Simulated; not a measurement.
# TiH (quartet): one geometry, many settings at distance Ti1–H2 = 1.754 Å

What do other methods and options give for TiH (quartet) at this geometry, and how long do they take?

Program: an electronic-structure code, Gaussian basis. Level of theory: the settings change from run to run. These are calculated values, not measurements.

47 further runs of the same task are left out: 33 for a known fault of the program, 12 that didn't finish, 2 set aside as unsound or not needed. Runs told in other sessions of the task aren't counted.

## (1) What is computed

The geometry derives from a PBE0/def2-TZVP stationary point (not a proven minimum). One bond is set to the value named and the two fragments are kept rigid.

2 atoms, charge 0, spin multiplicity 4.

Atoms are counted from 1 here; the program's logs count them from 0.

Bond lengths: Ti1–H2 1.754 Å.

Geometry (Å):

```
atom   x (Å)   y (Å)   z (Å)
 Ti1  0.0000  0.0000  0.0000
  H2  0.0000  0.0000  1.7540
```

## (2) CCSDT(Q)/6-31G

Contents of in.yaml:

```yaml
crystal:
  periodic: [false, false, false]
  atoms:
    - {symbol: Ti, position_ang: [0.000000, 0.000000, 0.000000]}
    - {symbol: H, position_ang: [0.000000, 0.000000, 1.753968]}
basis:
  gaussian: {orbitals: 6-31G}
magnetization: {spin_polarized: false, initial_magnetization: 3}
hamiltonian: {xc: {name: r2SCAN}}
correlation: {method: ccsdt_q, electrons: outside_noble_gas}
scf: {lower_state_search: off}
```

The run is started by

```
$ dft run in.yaml --threads 1 --pin off --events-out ev --progress --plain --max-ram 2393MiB
```

Standard output, cut to the lines that bear on the results:

```text
Functional definition: r2SCAN
  name "r2SCAN"
  cite "Furness, Kaplan, Ning, Perdew & Sun, J. Phys. Chem. Lett. 11, 8208 (2020) doi:10.1021/acs.jpclett.0c02405"
  cite "Furness, Kaplan, Ning, Perdew & Sun, J. Phys. Chem. Lett. 11, 9248 (2020) doi:10.1021/acs.jpclett.0c03077"
  parent r2scan
[...]
648 factors; integrals over basis functions are off by at most 5.5e-8 eV
[...]
mean field -23124.96150766 eV, -849.8266607446 hartree, gradient 3.2e-6 eV, S^2 3.750000; 0 other end points of the search recorded, 0 dependent functions left out
9 core orbitals not correlated: weight in the atoms' cores, before any rotation towards them, 0.999 or more for the frozen orbitals, at most 0.000 for the correlated occupied ones
reference -23098.71986693 eV, -848.8622982348 hartree; 4, 1 occupied and 18, 21 virtual orbitals, 648 factors
second order -0.86938548 eV of doubles, -0.27568500 eV of singles
cycle   1  -1.25516477 eV  change   -1.2e-1 eV  update   5.7e-2
[...]
cycle  61  -1.51063616 eV  change    9.1e-8 eV  update   2.6e-7
perturbative correction -0.00531563 eV, -0.0001953459 hartree
WARN: these amplitudes may be one of several solutions (largest doubles amplitude 0.77, level shift 0.00 eV)
Total energy: -23100.23581872 eV, -848.9180084358 hartree
Checks for a lower state left out: stability, starts, cluster_reference, orbital_swaps, neighbouring_geometries, increment
```

It took 5.5 s on 1 thread of Arm Neoverse V2, shared host.

From the report: correlation -1.5160 eV; T1 0.088; largest double amplitude 0.77. The orbitals are Kohn-Sham ones, so correlation energy and T1 don't compare with those on Hartree-Fock orbitals. The report flags that the cluster equations may have other roots.

## (3) CCSD on ROHF/6-31G*

Contents of in.yaml:

```yaml
crystal:
  periodic: [false, false, false]
  atoms:
    - {symbol: Ti, position_ang: [0.000000, 0.000000, 0.000000]}
    - {symbol: H, position_ang: [0.000000, 0.000000, 1.753968]}
basis:
  gaussian: {orbitals: "6-31G*"}
magnetization: {spin_polarized: false, initial_magnetization: 3}
correlation: {method: ccsd, electrons: all}
scf: {omitted_lower_state_checks: [cluster_reference]}
```

Launched as before.

Standard output, cut to the lines that bear on the results:

```text
Functional definition: HF
  name "HF"
  cite "Fock, Z. Phys. 61, 126 (1930) doi:10.1007/BF01340294"
  parent pbe
[...]
401 factors; integrals over basis functions are off by at most 4.7e-4 eV
[...]
mean field -23099.39902139 eV, -848.8872567012 hartree, gradient 2.4e-6 eV, S^2 3.750000; 18 other end points of the search recorded, 0 dependent functions left out
reference -23099.39902139 eV, -848.8872567012 hartree; 13, 10 occupied and 25, 28 virtual orbitals, 401 factors
second order -5.59529889 eV of doubles, -0.08463227 eV of singles
cycle   1  -6.16254913 eV  change   -4.8e-1 eV  update   5.7e-2
[...]
cycle  17  -6.39274408 eV  change    1.3e-5 eV  update   2.5e-5
Total energy: -23105.79176547 eV, -849.1221857129 hartree
Checks for a lower state left out: cluster_reference
```

Wall time 2.5 s (1 thread of Arm Neoverse V2, shared host).

From the report: correlation -6.3927 eV; T1 0.024; largest double amplitude 0.05.

## (4) NEVPT2(3,8)/def2-mTZVP

Contents of in.yaml:

```yaml
crystal:
  periodic: [false, false, false]
  atoms:
    - {symbol: Ti, position_ang: [0.000000, 0.000000, 0.000000]}
    - {symbol: H, position_ang: [0.000000, 0.000000, 1.753968]}
basis:
  gaussian: {orbitals: def2-mTZVP}
magnetization: {spin_polarized: false, initial_magnetization: 3}
correlation: {method: sc_nevpt2, electrons: outside_noble_gas, active_space: {window: {electrons: 3, orbitals: 8}, states: [{multiplicity: 4, weights: [1, 0.5, 0.5, 1]}]}}
```

The command is unchanged.

Standard output, cut to the lines that bear on the results:

```text
Functional definition: HF
  name "HF"
  cite "Fock, Z. Phys. 61, 126 (1930) doi:10.1007/BF01340294"
  parent pbe
[...]
610 factors; integrals over basis functions are off by at most 2.2e-7 eV
[...]
mean field -23101.06603838 eV, -848.9485184456 hartree, gradient 2.6e-6 eV, S^2 3.750000; 25 other end points of the search recorded, 0 dependent functions left out
reference -23100.98809740 eV, -848.9456541674 hartree; 13, 10 occupied and 23, 26 virtual orbitals, 610 factors
state -23101.23754458 eV, -848.9548211821 hartree
state -23101.15916930 eV, -848.9519409436 hartree
state -23101.03244031 eV, -848.9472837392 hartree
state -23100.92717435 eV, -848.9434152866 hartree
state -23101.23754458 eV, -848.9548211821 hartree; corrected -23101.92309791 eV, -848.9800148022 hartree
state -23101.15916930 eV, -848.9519409436 hartree; corrected -23101.93295358 eV, -848.9803769916 hartree
state -23101.03244031 eV, -848.9472837392 hartree; corrected -23101.82123190 eV, -848.9762712957 hartree
state -23100.92717435 eV, -848.9434152866 hartree; corrected -23101.66591190 eV, -848.9705633907 hartree
Total energy: -23101.82203418 eV, -848.9763007788 hartree
```

It took 21 s on 1 thread of Arm Neoverse V2, shared host.

From the report: 31 determinants; active occupations (of the averaged states) 1.00, 0.55, 0.49, 0.47, 0.45, 0.04, 0.00, 0.00.

## (5) The runs in one table

 † marks a result that the program doubts.

```
                                          level         correlated  functions  energy (eV)   time
          CCSDT(Q)/6-31G (on r2SCAN orbitals) †  outside noble gas         31  -23100.2358  5.5 s
                            CCSD on ROHF/6-31G*                all         38  -23105.7918  2.5 s
NEVPT2(3,8)/def2-mTZVP (mean of several states)  outside noble gas         36  -23101.8220   21 s
```

## (6) Outcome

```
quantity                                                  value
    runs                                                      3
quickest                             CCSD on ROHF/6-31G*, 2.5 s
 slowest  NEVPT2(3,8)/def2-mTZVP (mean of several states), 21 s
```

Total energies in different bases, with other cores or another treatment of relativity can't be set against each other. NEVPT2(3,8)/def2-mTZVP (mean of several states) took 8 times as long as CCSD on ROHF/6-31G*; the jobs differ in more than the method.
